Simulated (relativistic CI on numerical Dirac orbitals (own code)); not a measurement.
# Cm XLI (Cm⁴⁰⁺): levels and lines

Aim: the low levels of Cm⁴⁰⁺, their labels and the strongest lines; runs with one setting changed show what the result hangs on.

Method: Dirac-Coulomb-Breit CI, KLI orbitals optimised for each configuration, model QED (radiative potential, 1s self-energy scaled to tabulated hydrogen-like ionisation energies). Code: relativistic CI on numerical Dirac orbitals (own code) version 2.

### Step 1. The atom as given

```
ion                       : Cm⁴⁰⁺ (Cm XLI)
nuclear charge            : 96
electrons                 : 56
isotope                   : A = 247
first configuration typed : [Kr] 4d10 4f10
```

Outer shells as boxes (Hund's rule):

first configuration typed
```
[Kr] core
4d [↑↓][↑↓][↑↓][↑↓][↑↓]
4f [↑↓][↑↓][↑↓][↑ ][↑ ][↑ ][↑ ]
```

### Step 2. The main run

The run's settings:

```ini
atom Cm  Z=96  charge=40  electrons=56
nucleus A=247  rms_radius_fm=5.8153
hamiltonian dirac-coulomb  breit=on  qed=on  c_scale=1
orbitals kli  potential=per-configuration
slater_scale 1
correlation none
mixing on
configurations
  [Kr] 4d10 4f10
  [Kr] 4d9 4f11
  [Kr] 4d10 4f9 5s
  [Kr] 4d8 4f12
  [Kr] 4d10 4f8 5s2
  [Ar] 3d10 4s2 4p5 4d10 4f11
  [Ar] 3d10 4s 4p6 4d10 4f11
  [Ar] 3d10 4s2 4p4 4d10 4f12
  [Ar] 3d10 4s2 4p5 4d9 4f12
  [Ar] 3d10 4p6 4d10 4f12
  [Ar] 3d10 4s 4p6 4d9 4f12
end
```

The program writes no log. Results of the run, from its result record (rounded, main fields):

```text
status: converged
levels [i, E_cm, J2, conf, term, w_term, jj, w_jj, g, tau_s]:
  - [0, 0, 16, "4s2 4p6 4d10 4f10", "5I", 0.5827, "4f7/2^4", 0.9349, 1.182, "-"]
  - [1, 50006.032, 10, "4s2 4p6 4d10 4f10", "3G", 0.4736, "4f7/2^4", 0.9555, 1.176, "-"]
  - [2, 57934.684, 4, "4s2 4p6 4d10 4f10", "3D", 0.2948, "4f7/2^4", 0.9834, 1.188, "-"]
  - [3, 79900.649, 12, "4s2 4p6 4d10 4f10", "3H", 0.4761, "4f7/2^4", 0.8414, 1.164, 0.03987]
  - [4, 93747.763, 8, "4s2 4p6 4d10 4f10", "3F", 0.4903, "4f7/2^4", 0.8887, 1.194, 2.14]
  - [5, 101531.04, 8, "4s2 4p6 4d10 4f10", "3F", 0.3605, "4f7/2^4", 0.901, 1.109, 0.023]
  - [6, 115018.24, 14, "4s2 4p6 4d10 4f10", "5I", 0.7878, "4f5/2^5 4f7/2^5", 0.9538, 1.138, 1.827e-05]
  - [7, 135693.76, 4, "4s2 4p6 4d10 4f10", "1D", 0.2714, "4f7/2^4", 0.7633, 1.212, 0.001798]
  - [8, 146896.34, 16, "4s2 4p6 4d10 4f10", "5I", 0.3342, "4f5/2^5 4f7/2^5", 0.8941, 1.094, 2.517e-05]
  - [9, 160716.28, 10, "4s2 4p6 4d10 4f10", "5F", 0.3587, "4f5/2^5 4f7/2^5", 0.929, 1.126, 3.298e-05]
  - [10, 164984.78, 8, "4s2 4p6 4d10 4f10", "3G", 0.3626, "4f5/2^5 4f7/2^5", 0.9654, 1.06, 2.179e-05]
  - [11, 168544.33, 12, "4s2 4p6 4d10 4f10", "5G", 0.47, "4f5/2^5 4f7/2^5", 0.8596, 1.204, 5.615e-05]
  - [12, 174134.71, 6, "4s2 4p6 4d10 4f10", "5F", 0.4645, "4f5/2^5 4f7/2^5", 0.97, 1.224, 3.881e-05]
  - [13, 174982.99, 2, "4s2 4p6 4d10 4f10", "3D", 0.522, "4f5/2^5 4f7/2^5", 0.9864, 0.545, 2.678e-05]
  - [14, 178355.74, 4, "4s2 4p6 4d10 4f10", "3F", 0.3377, "4f5/2^5 4f7/2^5", 0.9228, 1.267, 3.267e-05]
  - [15, 180147.01, 18, "4s2 4p6 4d10 4f10", "3L", 0.8058, "4f5/2^5 4f7/2^5", 0.9968, 1.086, 0.0001921]
  - [16, 189073.83, 10, "4s2 4p6 4d10 4f10", "5G", 0.4806, "4f5/2^5 4f7/2^5", 0.8904, 1.238, 3.11e-05]
  - [17, 195059.72, 14, "4s2 4p6 4d10 4f10", "3I", 0.4447, "4f5/2^5 4f7/2^5", 0.9297, 1.053, 9.927e-05]
  - [18, 203142.54, 6, "4s2 4p6 4d10 4f10", "3F", 0.4264, "4f5/2^5 4f7/2^5", 0.9559, 1.04, 2.702e-05]
  - [19, 203204.98, 8, "4s2 4p6 4d10 4f10", "5D", 0.3198, "4f5/2^5 4f7/2^5", 0.8675, 1.126, 4.149e-05]
  - [20, 205182.21, 20, "4s2 4p6 4d10 4f10", "3M", 0.86, "4f5/2^5 4f7/2^5", 0.9675, 1.08, 0.01565]
  - [21, 206098.66, 0, "4s2 4p6 4d10 4f10", "3P", 0.5615, "4f7/2^4", 0.7207, "-", 0.02784]
  - [22, 218185.46, 12, "4s2 4p6 4d10 4f10", "1I", 0.2814, "4f5/2^5 4f7/2^5", 0.9164, 1.007, 0.000124]
  - [23, 224057.67, 10, "4s2 4p6 4d10 4f10", "3I", 0.2443, "4f5/2^5 4f7/2^5", 0.911, 1.008, 5.432e-05]
  - [24, 228117.54, 6, "4s2 4p6 4d10 4f10", "5D", 0.3959, "4f5/2^5 4f7/2^5", 0.9244, 1.269, 3.264e-05]
  - "... 175 more rows left out ..."
lines, the strongest and those to the lowest levels [upper, lower, type, S_au, A_per_s, branching]:
  - [3, 0, "E2", 0.02085, 0.585, 0.02333]
  - [3, 1, "M1", 0.4418, 24.49, 0.9765]
  - [4, 1, "M1", 0.0017, 0.4265, 0.9129]
  - [4, 1, "E2", 0.01896, 0.03778, 0.08085]
  - [5, 1, "M1", 0.1048, 42.96, 0.9882]
  - [6, 0, "M1", 19.86, 5.435e+04, 0.9932]
  - [7, 2, "M1", 0.2191, 555.6, 0.9991]
  - [8, 0, "M1", 7.87, 3.958e+04, 0.9963]
  - [9, 1, "M1", 5.735, 1.908e+04, 0.6294]
  - [10, 1, "M1", 9.456, 4.308e+04, 0.9386]
  - [11, 1, "M1", 2.695, 9313, 0.523]
  - [12, 2, "M1", 2.95, 1.783e+04, 0.6922]
  - [13, 2, "M1", 2.564, 3.696e+04, 0.99]
  - [14, 2, "M1", 3.146, 2.964e+04, 0.9683]
  - [15, 0, "M1", 0.6002, 4981, 0.9571]
  - [16, 1, "M1", 0.2211, 1458, 0.04534]
  - [17, 0, "M1", 0.4108, 5482, 0.5442]
  - [18, 2, "M1", 0.2453, 2894, 0.07819]
  - [19, 1, "M1", 0.09445, 1018, 0.04222]
  - [22, 1, "M1", 0.2207, 2178, 0.2701]
  - [23, 1, "M1", 0.9304, 1.203e+04, 0.6534]
  - [25, 1, "M1", 0.1352, 2580, 0.2408]
  - [110, 1, "E1", 8.856e-07, 1.735e+06, 0.3144]
  - [111, 5, "E1", 1.192e-06, 3.182e+06, 0.6184]
  - [112, 1, "E1", 1.433e-06, 3.396e+06, 0.3375]
  - [112, 4, "E1", 1.28e-06, 2.868e+06, 0.2851]
  - [116, 5, "E1", 8.242e-07, 3.043e+06, 0.347]
  - [117, 2, "E1", 6.711e-07, 3.689e+06, 0.518]
  - [147, 28, "E1", 9.25e-07, 1.324e+06, 0.3286]
  - [151, 28, "E1", 8.735e-07, 1.431e+06, 0.3742]
  - [157, 3, "E1", 5.718e-07, 1.343e+06, 0.2384]
  - [168, 28, "E1", 1.196e-06, 1.831e+06, 0.4015]
  - [168, 46, "E1", 7.421e-07, 1.028e+06, 0.2254]
  - [182, 9, "E1", 6.59e-07, 1.771e+06, 0.2657]
  - [188, 0, "E1", 5.351e-07, 1.134e+06, 0.2252]
  - [194, 6, "E1", 1.123e-06, 2.38e+06, 0.3342]
n_levels_all: 2989
total_energy [Ha]: -30363.562801
configurations [conf, odd, states, E_av_cm, breit_Ha, qed_Ha, corr_Ha]:
  - ["4s2 4p6 4d10 4f10", 0, 1001, 334321, 43.36, 31.14, "-"]
  - ["4s2 4p6 4d9 4f11", 1, 3640, 3.53381e+06, 43.3, 31.14, "-"]
  - ["4s2 4p6 4d10 4f9 5s", 1, 4004, 2.73028e+06, 43.4, 31.19, "-"]
  - ["4s2 4p6 4d8 4f12", 0, 4095, 6.75963e+06, 43.25, 31.14, "-"]
  - ["4s2 4p6 4d10 4f8 5s2", 0, 3003, 5.24527e+06, 43.44, 31.25, "-"]
  - ["4s2 4p5 4d10 4f11", 0, 2184, 6.97301e+06, 43.21, 31.12, "-"]
  - ["4s 4p6 4d10 4f11", 1, 728, 1.01286e+07, 43.22, 31.01, "-"]
  - ["4s2 4p4 4d10 4f12", 0, 1365, 1.36189e+07, 43.06, 31.1, "-"]
  - ["4s2 4p5 4d9 4f12", 1, 5460, 1.01721e+07, 43.15, 31.12, "-"]
  - ["4p6 4d10 4f12", 0, 91, 1.99527e+07, 43.09, 30.88, "-"]
  - ["4s 4p6 4d9 4f12", 0, 1820, 1.33301e+07, 43.17, 31.01, "-"]
radial 4s2 4p6 4d10 4f10 [Ha, bohr]: {"<r^-3>(4f)": 99.52, "<r^1>(4f)": 0.30096, "<r^2>(4f)": 0.10359, "<r^4>(4f)": 0.017392, "<r^6>(4f)": 0.0043294, "F2(4f,4f)": 1.5927, "F4(4f,4f)": 1.0396, "F6(4f,4f)": 0.76067, "zeta(4f)": 0.16894}
radial 4s2 4p6 4d9 4f11 [Ha, bohr]: {"<r^-3>(4d)": 445.89, "<r^1>(4d)": 0.31848, "<r^2>(4d)": 0.11623, "<r^4>(4d)": 0.020096, "zeta(4d)": 0.86123, "<r^-3>(4f)": 99.279, "<r^1>(4f)": 0.30131, "<r^2>(4f)": 0.10384, "<r^4>(4f)": 0.017482, "<r^6>(4f)": 0.0043635, "F2(4f,4f)": 1.5905, "F4(4f,4f)": 1.038, "F6(4f,4f)": 0.75949, "F2(4d,4f)": 1.4353, "F4(4d,4f)": 0.93233, "G1(4d,4f)": 1.4942, "G3(4d,4f)": 1.0215, "G5(4d,4f)": 0.74771, "zeta(4f)": 0.16783}
ionisation_energy [eV]: 1868.74
```

It took 1.2 s on 1 thread, shared host.

Lowest levels:

```csv
level,energy (cm⁻¹),LS purity (%),jj purity (%),radiative lifetime (s)
4f10 [4f7/2^4] J=8,0.0,58,93,-
4f10 [4f7/2^4] J=5,50006,47,96,-
4f10 [4f7/2^4] J=2,57935,29,98,-
4f10 [4f7/2^4] J=6,79901,48,84,0.04
4f10 [4f7/2^4] J=4,93748,49,89,2.1
4f10 [4f7/2^4] J=4 (ii),101531,36,90,0.023
4f10 5I7,115018,79,95,1.8e-05
4f10 [4f7/2^4] J=2 (ii),135694,27,76,0.0018
4f10 [4f5/2^5 4f7/2^5] J=8,146896,33,89,2.5e-05
4f10 [4f5/2^5 4f7/2^5] J=5,160716,36,93,3.3e-05
4f10 [4f5/2^5 4f7/2^5] J=4,164985,36,97,2.2e-05
4f10 [4f5/2^5 4f7/2^5] J=6,168544,47,86,5.6e-05
4f10 [4f5/2^5 4f7/2^5] J=3,174135,46,97,3.9e-05
4f10 [4f5/2^5 4f7/2^5] J=1,174983,52,99,2.7e-05
```

Where the configurations lie:

```csv
configuration,levels among the lowest 60,parity,lowest (cm⁻¹),highest (cm⁻¹)
4f10,60,even,0.0,363495
```

Strongest E1 lines among the lowest 200 of 2989 levels, by gA:

```csv
upper,lower,wavelength (nm),A (1/s)
4f9 5s [4f7/2^3 5s] J=5° (ii),4f10 [4f7/2^4] J=5,4.267,3.4e+06
4f9 5s [4f5/2^5 4f7/2^4 5s] J=7° (vii),4f10 5I7,3.995,2.38e+06
4f9 5s [4f7/2^3 5s] J=5° (ii),4f10 [4f7/2^4] J=4,4.348,2.87e+06
4f9 5s [4f5/2^5 4f7/2^4 5s] J=8° (iv),4f10 [4f5/2^5 4f7/2^5] J=8 (ii),4.270,1.83e+06
4f9 5s [4f7/2^3 5s] J=4°,4f10 [4f7/2^4] J=4 (ii),4.385,3.18e+06
4f9 5s [4f7/2^3 5s] J=6°,4f10 [4f7/2^4] J=5,4.301,1.73e+06
4f9 5s [4f5/2^5 4f7/2^4 5s] J=8° (iii),4f10 [4f5/2^5 4f7/2^5] J=8 (ii),4.367,1.32e+06
4f9 5s [4f5/2^5 4f7/2^4 5s] J=7° (iv),4f10 [4f5/2^5 4f7/2^5] J=8 (ii),4.352,1.43e+06
4f9 5s [4f7/2^3 5s] J=3°,4f10 [4f7/2^4] J=4 (ii),4.280,3.04e+06
4f9 5s [4f5/2^5 4f7/2^4 5s] J=5° (viii),4f10 [4f5/2^5 4f7/2^5] J=5,4.092,1.77e+06
```

(Part 1 of 2 ends here.)
